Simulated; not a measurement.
# KRbMnF6: one candidate structure, part 3 of 3

Aim: relax KRbMnF6 from this start, structure listed in a database for this formula (F-43m, No. 216), and see where it ends.

DFT PBE, scalar-relativistic, plane waves, PAW.

## 4. The relaxation

input.yaml reads:

```yaml
crystal:
  lattice:
    - [0.0, 4.2767291747, 4.2767291747]
    - [4.2767291747, 0.0, 4.2767291747]
    - [4.2767291747, 4.2767291747, 0.0]
  atoms:
    - { symbol: K, position: [0.25, 0.25, 0.25] }
    - { symbol: Rb, position: [0.75, 0.75, 0.75] }
    - { symbol: Mn, position: [0.0, 0.0, 0.0], spin: 2.62 }
    - { symbol: F, position: [0.2138452102, 0.2138452102, 0.7861547898] }
    - { symbol: F, position: [0.7861547898, 0.2138452102, 0.7861547898] }
    - { symbol: F, position: [0.7861547898, 0.2138452102, 0.2138452102] }
    - { symbol: F, position: [0.7861547898, 0.7861547898, 0.2138452102] }
    - { symbol: F, position: [0.2138452102, 0.7861547898, 0.2138452102] }
    - { symbol: F, position: [0.2138452102, 0.7861547898, 0.7861547898] }
basis:
  ecutwfc: 420
kpoints:
  mp_grid: { grid: [6, 6, 6] }
hamiltonian:
  xc: pbe
scf:
  occupations: { method: gaussian, width: 0.02 }
output:
  forces: true
  stress: true
  eigenvalues: true
  populations: true
magnetization:
  spin_polarized: true
relax:
  adjacent_minimum: "off"
  f_tol: 0.01
  max_steps: 80
  cell: { stress_tol: 0.05 }
```

On the command line:

```sh
$ dft run input.yaml --threads 1 --pin off --max-ram 2560MiB --backend cpu --events-out ev --progress --plain --runs-dir out
```

The log of the run:

```text
Warning: RAYON_NUM_THREADS=1 ignored (pool sized by the plan → 1); use --threads N
Engine: dft, x86_64-unknown-linux-gnu
Pseudopotentials: kind: paw
Pseudopotential: K, paw, valence charge 9, recommended cutoff 420 eV (normal), K.paw
Pseudopotential: Rb, paw, valence charge 9, recommended cutoff 420 eV (normal), Rb.paw
Pseudopotential: Mn, paw, valence charge 15, recommended cutoff 420 eV (normal), Mn.paw
Pseudopotential: F, paw, valence charge 7, recommended cutoff 420 eV (normal), F.paw
Functional definition: PBE
  parameter kappa = 0.804
  parameter beta = 0.06672455060314922
  exchange = pbe_x(kappa = kappa, mu = beta*pi^2/3)
  correlation = pbe_c(beta = beta)
Crystal: 9 atoms, lattice volume = 156.446 Å³
Basis set: ecut = 420 eV, 3119 PW (Γ), exchange–correlation on 90×90×90 points (8 copies of the dense FFT grid, shifted against one another)
Bands: 48, of which v1, the nominal top of the filled ones, is band 38 counted from 1 (37 counted from 0)
Symmetry: 24 space group operations
Space group: F-43m (ITA 216), of the structure as read, at distance tolerance 5.4e-5 Å
Magnetic group: BNS 216.74 (UNI 1576), of the structure as read, at distance tolerance 5.4e-5 Å
k-points: 16 of 216 (time reversal used)
Non-local potential: K, projectors of the file, l = 0: 3, l = 1: 2, l = 2: 2
Non-local potential: Rb, projectors of the file, l = 0: 3, l = 1: 2, l = 2: 2
Non-local potential: Mn, projectors of the file, l = 0: 3, l = 1: 2, l = 2: 3, l = 3: 1
Non-local potential: F, projectors of the file, l = 0: 2, l = 1: 2, l = 2: 1
PAW form: soft (Blöchl's): semilocal exchange-correlation on the pseudo side does not see the compensation charge
PAW one-centre angular grid: K, 110 points (default); XC on 64 Gauss nodes
PAW one-centre angular grid: Rb, 110 points (default); XC on 64 Gauss nodes
PAW one-centre angular grid: Mn, 590 points (default); XC on 64 Gauss nodes
PAW one-centre angular grid: F, 110 points (default); XC on 64 Gauss nodes
Initial density: superposition of atomic densities (chi_scale 0.1, normalization cell, long waves kept (reshape's long-wave potential 0.01 eV rms))
Starting moments: Σ|m| = 2.62 μB on 1 of 9 sites
Initial wavefunctions: pseudopotential atomic-orbital guess
Functional: x = pbe(κ = 0.804, μ = 0.2195149727645171), c = pbe(β = 0.06672455060314922)
SCF iter   1: F=—  HF=-13568.261653 eV  |F-HF|=—  |Δ(HF+E_count)|=         —  Δρ=9.87e-2 (↑9.87e-2 ↓7.98e-2)  dr2=4.49e1  dr2_m=6.44e-1  M=3.000 μB ∫|m|=3.293 μB  β_m=0.30  ethr=3.10e-3  ⟨swp⟩=8.6  Hψ=6878  notcnv=0  defer=1
Mixer restart at iter 1: flushing history
preconditioner: auto → Resta (q_TF=auto, 2.414 Å⁻¹)  ε∞=4.2  [insulator: Δε(μ)=1.355 eV  Ē_g=13.201 eV  σ=0.020 eV  W_gap=1.00  n_scr=26 (ndim 8)  ℏωp=23.6 eV  f_vac=0.104  D(μ)=0.00/eV (n_scr^D=0)  ε∞_Penn≈4.2]
spin=Collinear: Resta preconditioning applied to the charge; magnetization (m = ρ↑ − ρ↓) channel mixes plain (no charge-response kernel on spin).
SCF iter   2: F=—  HF=-13563.899569 eV  |F-HF|=—  |Δ(HF+E_count)|=    4.36e0  Δρ=2.85e-2 (↑2.85e-2 ↓2.28e-2)  dr2=3.86e0  dr2_m=3.15e-1  M=3.000 μB ∫|m|=3.180 μB  β_m=0.33  ethr=3.10e-3  ⟨swp⟩=4.0  Hψ=3562  notcnv=0  defer=148
SCF iter   3: F=—  HF=-13562.765360 eV  |F-HF|=—  |Δ(HF+E_count)|=    1.13e0  Δρ=1.82e-2 (↑1.82e-2 ↓1.46e-2)  dr2=1.68e0  dr2_m=1.45e-1  M=3.000 μB ∫|m|=3.187 μB  β_m=0.60  ethr=3.10e-3  ⟨swp⟩=2.5  Hψ=2820  notcnv=0  defer=147
SCF iter   4: F=—  HF=-13561.987854 eV  |F-HF|=—  |Δ(HF+E_count)|=   7.78e-1  Δρ=5.45e-3 (↑4.80e-3 ↓5.45e-3)  dr2=1.93e-1  dr2_m=7.12e-4  M=3.000 μB ∫|m|=3.203 μB  β_m=0.66  ethr=2.24e-3  ⟨swp⟩=3.3  Hψ=3258  notcnv=0  defer=147
SCF iter   5: F=—  HF=-13561.963421 eV  |F-HF|=—  |Δ(HF+E_count)|=         —  Δρ=2.36e-3 (↑2.06e-3 ↓2.36e-3)  dr2=3.86e-2  dr2_m=2.80e-4  M=3.000 μB ∫|m|=3.215 μB  β_m=0.66  ethr=2.58e-4  ⟨swp⟩=2.8  Hψ=2493  notcnv=0  defer=147
Mixer restart at iter 5: flushing history
SCF iter   6: F=—  HF=-13561.961121 eV  |F-HF|=—  |Δ(HF+E_count)|=   2.30e-3  Δρ=1.40e-3 (↑1.40e-3 ↓1.15e-3)  dr2=1.44e-2  dr2_m=8.81e-5  M=3.000 μB ∫|m|=3.218 μB  β_m=0.79  ethr=5.15e-5  ⟨swp⟩=2.0  Hψ=2526  notcnv=0  defer=147
SCF iter   7: F=—  HF=-13561.961602 eV  |F-HF|=—  |Δ(HF+E_count)|=   4.81e-4  Δρ=1.09e-3 (↑1.09e-3 ↓9.68e-4)  dr2=7.50e-3  dr2_m=1.66e-5  M=3.000 μB ∫|m|=3.215 μB  β_m=0.82  ethr=1.92e-5  ⟨swp⟩=2.8  Hψ=2948  notcnv=0  defer=147
SCF iter   8: F=—  HF=-13561.961284 eV  |F-HF|=—  |Δ(HF+E_count)|=   3.17e-4  Δρ=4.52e-4 (↑4.52e-4 ↓4.15e-4)  dr2=1.36e-3  dr2_m=3.56e-6  M=3.000 μB ∫|m|=3.218 μB  β_m=0.79  ethr=1.00e-5  ⟨swp⟩=2.3  Hψ=2910  notcnv=0  defer=147
SCF iter   9: F=—  HF=-13561.961202 eV  |F-HF|=—  |Δ(HF+E_count)|=   8.21e-5  Δρ=1.74e-4 (↑1.74e-4 ↓1.39e-4)  dr2=1.11e-4  dr2_m=3.12e-6  M=3.000 μB ∫|m|=3.216 μB  β_m=0.75  ethr=1.82e-6  ⟨swp⟩=2.0  Hψ=2888  notcnv=0  defer=147
SCF iter  10: F=—  HF=-13561.961210 eV  |F-HF|=—  |Δ(HF+E_count)|=   7.40e-6  Δρ=7.39e-5 (↑7.39e-5 ↓6.30e-5)  dr2=2.93e-5  dr2_m=1.29e-7  M=3.000 μB ∫|m|=3.216 μB  β_m=0.87  ethr=1.48e-7  ⟨swp⟩=2.0  Hψ=2286  notcnv=0  defer=147
SCF iter  11: F=—  HF=-13561.961067 eV  |F-HF|=—  |Δ(HF+E_count)|=   1.42e-4  Δρ=1.26e-5 (↑1.26e-5 ↓1.09e-5)  dr2=1.03e-6  dr2_m=2.67e-9  M=3.000 μB ∫|m|=3.217 μB  β_m=0.94  ethr=3.90e-8  ⟨swp⟩=2.1  Hψ=2216  notcnv=0  defer=147
SCF iter  12: F=—  HF=-13561.961068 eV  |F-HF|=—  |Δ(HF+E_count)|=   5.17e-7  Δρ=8.74e-6 (↑8.74e-6 ↓7.84e-6)  dr2=3.88e-7  dr2_m=1.33e-9  M=3.000 μB ∫|m|=3.217 μB  β_m=0.97  ethr=1.37e-9  ⟨swp⟩=2.1  Hψ=2143  notcnv=0  defer=147
SCF iter  13: F=—  HF=-13561.961068 eV  |F-HF|=—  |Δ(HF+E_count)|=   4.28e-9  Δρ=5.48e-7 (↑5.48e-7 ↓3.18e-7)  dr2=9.87e-10  dr2_m=6.29e-11  M=3.000 μB ∫|m|=3.217 μB  β_m=0.98  ethr=5.18e-10  ⟨swp⟩=2.1  Hψ=2016  notcnv=0  defer=147
SCF iter  14: F=-13561.961068 eV  HF=-13561.961068 eV  |F-HF|=6.15e-10  |Δ(HF+E_count)|=   1.26e-9  Δρ=3.63e-7 (↑2.99e-7 ↓3.63e-7)  dr2=8.12e-10  dr2_m=5.89e-12  M=3.000 μB ∫|m|=3.217 μB  ethr=1.32e-12  ⟨swp⟩=10.5  Hψ=6888  notcnv=0
SCF 1 converged in 14 iterations: F = -13561.961068 eV  dr2 = 8.12e-10
relax step   1: F+E_penalty+E_count = -13561.96106773 eV  Δ(F+E_penalty+E_count) = +0.000e0 eV  max|allowed force component| = 1.686e-2 eV/Å  Δτ_max = 0.0000 Å  P = +0.111 GPa  Ω = 156.446 Å³  (14 SCF iters, dr2 threshold 1.00e-7 eV, accepted)
[... 15 lines left out ...]
relax step   2: F+E_penalty+E_count = -13561.95984868 eV  Δ(F+E_penalty+E_count) = +1.219e-3 eV  max|allowed force component| = 1.002e-2 eV/Å  Δτ_max = 0.0013 Å  P = +0.021 GPa  Ω = 156.890 Å³  energy of the carried Pulay correction = -1.296e-3 eV  (7 SCF iters, dr2 threshold 3.07e-8 eV, accepted)
[... 13 lines left out ...]
relax step   3: F+E_penalty+E_count = -13561.96012861 eV  Δ(F+E_penalty+E_count) = -2.799e-4 eV  max|allowed force component| = 7.789e-4 eV/Å  Δτ_max = 0.0007 Å  P = +0.002 GPa  Ω = 156.800 Å³  energy of the carried Pulay correction = -1.034e-3 eV  (8 SCF iters, dr2 threshold 6.28e-9 eV, accepted)
[... 12 lines left out ...]
relax step   4: F+E_penalty+E_count = -13561.96128534 eV  Δ(F+E_penalty+E_count) = -1.157e-3 eV  max|allowed force component| = 8.236e-4 eV/Å  Δτ_max = 0.0000 Å  P = +0.017 GPa  Ω = 156.800 Å³  stress off target by 1.72e-2 GPa  SCF on the basis re-selected at this cell (its energy is not comparable with the rows above)  (7 SCF iters)
basis re-selected at this cell: Δ(F+E_penalty+E_count) = -1.157e-3 eV, ΔP = +0.015 GPa vs the last step (what re-selecting the basis moved, of the pressure what is left beyond the Pulay correction that the steps carried, after the strain that the cell walked since its last selection, with what the two solves' SCF thresholds leave and, on support functions, any second-order correction that the steps lacked; it is no measure of the basis error at this ecutwfc). This SCF's stress stands 1.72e-2 GPa from its target on what of the cell is left free (relax.cell.stress_tol is 5.00e-2 GPa) and its largest allowed force component is 8.24e-4 eV/Å (relax.f_tol is 1.00e-2 eV/Å): within both
SCF converged after 7 iterations
Magnetization: 3.0000 μB (39.0000 up, 36.0000 down)
Absolute magnetization: 3.2333 μB (∫|ρ↑−ρ↓|, with the PAW one-centre terms)
Spin contamination: 0.0250 ħ² per cell (⟨S²⟩ above its minimum at these occupations)
Per-site moments (μB) at R_I (Å): [(0.0013427865459583, 1.2549175627240188), (0.0017619398058394923, 1.2549175627240188), (2.3857160252136524, 0.7548452918109598), (0.03372795154270966, 0.7548452918109602), (0.03372795154270962, 0.7548452918109602), (0.03372795154270969, 0.7548452918109602), (0.03372795154270977, 0.7548452918109598), (0.03372795154270957, 0.7548452918109602), (0.033727951542709717, 0.7548452918109602)]
Free energy (F): -13561.961285 eV
Harris-Foulkes:  -13561.961285 eV  (|F-HF|=7.46e-11)
Internal energy: -13561.961285 eV  (E = F + TS)
E sigma→0 (E₀):  -13561.961285 eV
Fermi energy:    2.892622 eV
--- Per-component energies (eV) ---
  E_band       = -887.532108
  E_kinetic    = 1981.141517
  E_local      = -9136.709832  (includes V_loc(G=0)·N_el)
  E_nonlocal   = 861.142201
  E_hartree    = 3606.986725
  E_xc         = -858.294288
  E_vxc        = -1060.851464  (∫ρ·V_xc dr)
  E_paw        = -5894.875758  (= ΣΔE_a)
  E_vpaw       = -746.240890  (= ΣTr[D̂ρ^β])
  E_aug_tail   = 0.012491  (compensation charges beyond the density's cutoff)
  E_ewald      = -4121.364342
  E_smearing   = -0.000000  (= −TS)
  E_closure    = 0.000000  (closes the sum)
  Σ components = -13561.961285   (vs F -13561.961285, Δ=0.00e0)
--- Forces (eV/Å), atoms counted from 1 ---
  atom   1  K      0.00000000     0.00000000     0.00000000
  atom   2  Rb    -0.00000000    -0.00000000    -0.00000000
  atom   3  Mn    -0.00000000     0.00000000     0.00000000
  atom   4  F      0.00000000     0.00000000     0.00082361
  atom   5  F     -0.00000000    -0.00082361     0.00000000
  atom   6  F      0.00082361     0.00000000     0.00000000
  atom   7  F      0.00000000    -0.00000000    -0.00082361
  atom   8  F      0.00000000     0.00082361     0.00000000
  atom   9  F     -0.00082361    -0.00000000     0.00000000
  max |Σ_I F_I| component: 1.21e-17 eV/Å
--- Stress (GPa, compression-positive) ---
        0.017178      -0.000000      -0.000000
       -0.000000       0.017178       0.000000
       -0.000000       0.000000       0.017178
  P = ⅓ Tr σ = 0.0172 GPa (0.172 kbar)
--- Band table (eV; the first three rows and the last of 32) ---
  k-point 0 ↑: bands = ["-79.3738", "-48.0549", "-48.0549", "-48.0549", "-25.5154", "-21.7303", "-19.9357", "-19.3677", "-19.3677", "-19.3385", "-19.3385", "-19.3385", "-9.0216", "-9.0216", "-9.0216", "-5.9713", "-5.9713", "-5.9713", "-2.8643", "-2.8643", "-2.7939", "-2.4951", "-2.4951", "-2.4951", "-1.6249", "-1.6249", "-1.6249", "-0.3326", "-0.3326", "-0.3326", "-0.1088", "-0.1088", "-0.1088", "0.2818", "0.2818", "0.2818", "1.4571", "1.4571", "1.4571", "4.5857", "4.5857", "7.8174", "10.5124", "10.5124", "11.1562", "11.1562", "11.1562", "12.9887"]
[... 3 lines left out ...]
--- Relaxed structure (3 steps of the walk, 3 accepted, 1 SCFs on fresh bases) ---
  F+E_penalty+E_count = -13561.96128534 eV   max|allowed force component| = 8.236e-4 eV/Å   (the final SCF, on the basis selected at the relaxed cell)
  cell:  # Å, volume = 156.8003 Å³
    - [5.350140634540369e-34, 4.27995307420851, 4.27995307420851]
    - [4.27995307420851, 5.6049092361851485e-34, 4.27995307420851]
    - [4.27995307420851, 4.27995307420851, 7.897826650988163e-34]
  atoms:
    - { symbol: K, position: [0.25, 0.25, 0.25] }
    - { symbol: Rb, position: [0.75, 0.75, 0.75] }
    - { symbol: Mn, position: [-1.830920010046156e-20, -1.4084000077278514e-21, 1.5492400085005917e-20] }
    - { symbol: F, position: [0.21377897706111998, 0.21377897706111998, 0.78622102293888] }
    - { symbol: F, position: [0.7862210229388801, 0.21377897706111992, 0.78622102293888] }
    - { symbol: F, position: [0.78622102293888, 0.21377897706111998, 0.21377897706112003] }
    - { symbol: F, position: [0.7862210229388801, 0.7862210229388801, 0.21377897706111992] }
    - { symbol: F, position: [0.21377897706111998, 0.78622102293888, 0.21377897706112003] }
    - { symbol: F, position: [0.21377897706111992, 0.7862210229388801, 0.78622102293888] }
--- Löwdin populations: 9 sites ---
  site symbol       q [e]    m [muB]
     0      K      8.1656     0.0043
     1     Rb      8.1315     0.0035
     2     Mn     13.4156     2.6554
     3      F      7.5100     0.0507
     4      F      7.5100     0.0507
     5      F      7.5100     0.0507
     6      F      7.5100     0.0507
     7      F      7.5100     0.0507
     8      F      7.5100     0.0507
  spilling = 0.003032 (of n_electrons = 75.000000)
```

It took 99 s on 1 thread of Oxide Virtual Turin-like (Zen 5), shared host; peak memory 0.59 GiB.

Step by step:

| step | energy from step 1 (eV/cell) | largest force component (eV/Å) | pressure (GPa) | volume (Å³) |
| --- | --- | --- | --- | --- |
| 1 | 0.0000 | 0.0169 | 0.11 | 156.45 |
| 2 | 0.0012 | 0.0100 | 0.02 | 156.89 |
| 3 | 0.0009 | 0.0008 | 0.00 | 156.80 |
| 4 | -0.0002 | 0.0008 | 0.02 | 156.80 |

Step 1 is the start. Step 4 repeats the geometry before it on a plane-wave basis chosen anew for that cell, so its energy need not be comparable with the rows above.

Lengths and angles in the start's conventional setting:

|  | before | after | change |
| --- | --- | --- | --- |
| a (Å) | 8.553 | 8.560 | +0.1 % |
| b (Å) | 8.553 | 8.560 | +0.1 % |
| c (Å) | 8.553 | 8.560 | +0.1 % |
| volume (Å³/atom) | 17.38 | 17.42 | +0.2 % |
| shortest distance (Å) | 1.829 | 1.830 | 0.0 % |
| space group (0.01 Å) | F-43m | F-43m | same |

The run keeps the 24 symmetry operations of the start, so it could not have lowered the symmetry.

Per atom:

```csv
atom,moment in the atom's sphere (μB),Löwdin electrons
K1,0.00,8.17
Rb2,0.00,8.13
Mn3,2.39,13.42
F4,0.03,7.51
F5,0.03,7.51
F6,0.03,7.51
F7,0.03,7.51
F8,0.03,7.51
F9,0.03,7.51
```

The Löwdin counts miss 0.23 of the 75 electrons, which the atomic orbitals do not span, so they are no charges.

## 5. Results

What follows sums up all 3 parts. Changes of volume or cell count from the first structure of part 1.

Formation energies count from the elements, computed with the same settings in runs not shown here.

```
                          quantity                                                                      value
               cell (conventional)  a = 8.560 Å, b = 8.560 Å, c = 8.560 Å, α = 90.00°, β = 90.00°, γ = 90.00°
                       space group                                                            F-43m (No. 216)
                            volume                                                              17.42 Å³/atom
                   gap on the mesh                                                                    2.70 eV
formation energy from the elements                                                             -2.712 eV/atom
                    largest moment                                                                    2.39 μB
```

**Reading.** The space group stayed F-43m, and from the first guess the volume went from 17.33 to 17.42 Å³/atom. With -2.71 eV/atom it lies under the elements, which doesn't yet make it stable against other compounds of them.

The gaps are Kohn-Sham values of a semilocal functional, not quasiparticle or optical gaps. Such gaps usually fall short of the measured ones.
